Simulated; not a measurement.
# Ta2CN: what a guessed cell relaxes into, part 3 of 3

Where does this trial cell of Ta2CN go when cell and atoms are let free?

DFT PBE, scalar-relativistic, plane waves, PAW. The steps go on from the part before.

### 5 Spin check on a coarse mesh

The input, input.yaml:

```yaml
crystal:
  lattice:
    - [3.0844203088, 0.0, 0.0]
    - [0.0, 3.0946777556, 0.0]
    - [0.0, 0.0, 5.7638083164]
  atoms:
    - { symbol: Ta, position: [0.5, 0.0, 0.7508814531], spin: 1.0 }
    - { symbol: Ta, position: [0.5, 0.0, 0.2491185469], spin: 1.0 }
    - { symbol: C, position: [0.5, 0.5, 0.5] }
    - { symbol: "N", position: [0.0, 0.0, 0.0] }
basis:
  ecutwfc: 420
kpoints:
  mp_grid: { grid: [6, 6, 4] }
hamiltonian:
  xc: pbe
scf:
  occupations: { method: gaussian, width: 0.1 }
  lower_state_search: "off"
output:
  forces: true
  stress: true
  eigenvalues: true
  populations: true
magnetization:
  spin_polarized: true
```

Launch:

```
$ dft run input.yaml --threads 1 --pin off --max-ram 2560MiB --backend cpu --events-out ev --progress --plain --runs-dir out
```

What it wrote, shortened:

```text
[...]
SCF converged after 15 iterations
Magnetization: 0.0000 μB (17.5000 up, 17.5000 down)
Absolute magnetization: 0.0000 μB (∫|ρ↑−ρ↓|, with the PAW one-centre terms)
Spin contamination: 0.0000 ħ² per cell (⟨S²⟩ above its minimum at these occupations)
[...]
        0.000000      -0.242765      -0.000000
       -0.000000      -0.000000      -0.017373
  P = ⅓ Tr σ = -0.1632 GPa (-1.632 kbar)
--- Band table (eV; the first three rows and the last of 96) ---
[... band rows left out ...]
[...]
--- Löwdin populations: 4 sites ---
  site symbol       q [e]    m [muB]
     0     Ta     12.2121     0.0000
     1     Ta     12.2121     0.0000
     2      C      4.7269     0.0000
     3      N      5.6782    -0.0000
  spilling = 0.004880 (of n_electrons = 35.000000)
```

Wall time 18 s (1 thread of AMD EPYC (Zen 3), shared host); peak memory 0.41 GiB.

Site by site:

```
atom  Löwdin electrons
 Ta1             12.21
 Ta2             12.21
  C3              4.73
  N4              5.68
```

The Löwdin counts miss 0.17 of the 35 electrons, which the atomic orbitals do not span, so they are no charges.

The same cell is solved with trial moments on Ta. The largest site moment that stays is 0.00 μB and the cell's total 0.00 μB. The workflow keeps spin only above 0.25 μB on a site, so the next run goes without spin.

### 6 Full relaxation

The end of the coarse run is made exact in the group found at a tolerance of 0.06 Å and reduced to its primitive cell.

The input, input.yaml:

```yaml
crystal:
  lattice:
    - [3.0844203088, 0.0, 0.0]
    - [0.0, 3.0946777556, 0.0]
    - [0.0, 0.0, 5.7638083164]
  atoms:
    - { symbol: Ta, position: [0.5, 0.0, 0.7508814531] }
    - { symbol: Ta, position: [0.5, 0.0, 0.2491185469] }
    - { symbol: C, position: [0.5, 0.5, 0.5] }
    - { symbol: "N", position: [0.0, 0.0, 0.0] }
basis:
  ecutwfc: 420
kpoints:
  mp_grid: { grid: [16, 16, 8] }
hamiltonian:
  xc: pbe
scf:
  occupations: { method: gaussian, width: 0.1 }
output:
  forces: true
  stress: true
  eigenvalues: true
relax:
  adjacent_minimum: "off"
  f_tol: 0.01
  max_steps: 80
  cell: { stress_tol: 0.05 }
```

Launch:

```
$ dft run input.yaml --threads 1 --pin off --max-ram 2560MiB --backend cpu --events-out ev --progress --plain --runs-dir out
```

What it wrote, shortened:

```text
Warning: RAYON_NUM_THREADS=1 ignored (pool sized by the plan → 1); use --threads N
[...]
[... 5 set-up lines as earlier in the session ...]
[...]
Crystal: 4 atoms, lattice volume = 55.017 Å³
[...]
  cell:  # Å, volume = 54.9630 Å³
    - [3.080191544700323, 3.904701831279335e-34, 3.904701831279335e-34]
    - [3.9176871793494215e-34, 3.0939990241285473, 1.5670748717397686e-34]
    - [7.296655654866354e-34, 2.9186622619465414e-34, 5.767295755492071]
  atoms:
    - { symbol: Ta, position: [0.5, -1.0691058840368783e-50, 0.7505460111469872] }
    - { symbol: Ta, position: [0.5, 2.6727647100921956e-51, 0.24945398885301276] }
    - { symbol: C, position: [0.5, 0.5, 0.5] }
    - { symbol: N, position: [4.9677305065241886e-36, -1.448908652612274e-70, 9.405258754013208e-21] }
```

It took 3.4 min on 1 thread of AMD EPYC (Zen 3), shared host; peak memory 0.68 GiB.

The steps of the relaxation:

```csv
step,E - E(step 1) (eV/cell),largest force component (eV/Å),pressure (GPa),volume (Å³)
1,0.0000,0.0687,-0.14,55.02
2,0.0000,0.0761,0.13,54.92
3,-0.0003,0.0015,-0.01,54.96
4,-0.0002,0.0015,-0.01,54.96
```

Step 1 is the start. Step 4 repeats the geometry before it on a plane-wave basis chosen anew for that cell, so its energy need not be comparable with the rows above. Step 2 was tried and not accepted.

|  | before | after | change |
| --- | --- | --- | --- |
| a (Å) | 3.084 | 3.080 | -0.1 % |
| b (Å) | 3.095 | 3.094 | 0.0 % |
| c (Å) | 5.764 | 5.767 | +0.1 % |
| volume (Å³/atom) | 13.75 | 13.74 | -0.1 % |
| shortest distance (Å) | 2.107 | 2.108 | 0.0 % |
| space group (0.01 Å) | Pmmm | Pmmm | same |

The run keeps the 8 symmetry operations of the start, so it could not have lowered the symmetry.

### 7 Summary of results

This closing draws on all 3 parts. Changes of volume or cell count from the first structure of part 1.

| quantity | value |
| --- | --- |
| symmetry at the end (tolerance 0.05 Å) | space group Pmmm (No. 47) |
| conventional cell | a = 3.080 Å, b = 3.094 Å, c = 5.767 Å, α = 90.00°, β = 90.00°, γ = 90.00° |
| volume | 13.74 Å³/atom |
| energy over the elements (uncorrected; H, N, O, F and Cl as molecules) | -0.23 eV/atom |
| gap on the mesh | none (metal) |

**Reading.** The space group Pmmm (No. 47) is kept, and the volume per atom shrinks by 8.3 % from the first guess. It lies below the elements, which doesn't yet make it stable: competing phases were not computed in this session. No finished test with a distortion of lower symmetry is shown, so the end may be a saddle point. The runs treat Ta without spin-orbit coupling. A spin-polarised run here lost its starting moments, which speaks against magnetism, though one start doesn't rule it out. Other magnetic orders were not searched.
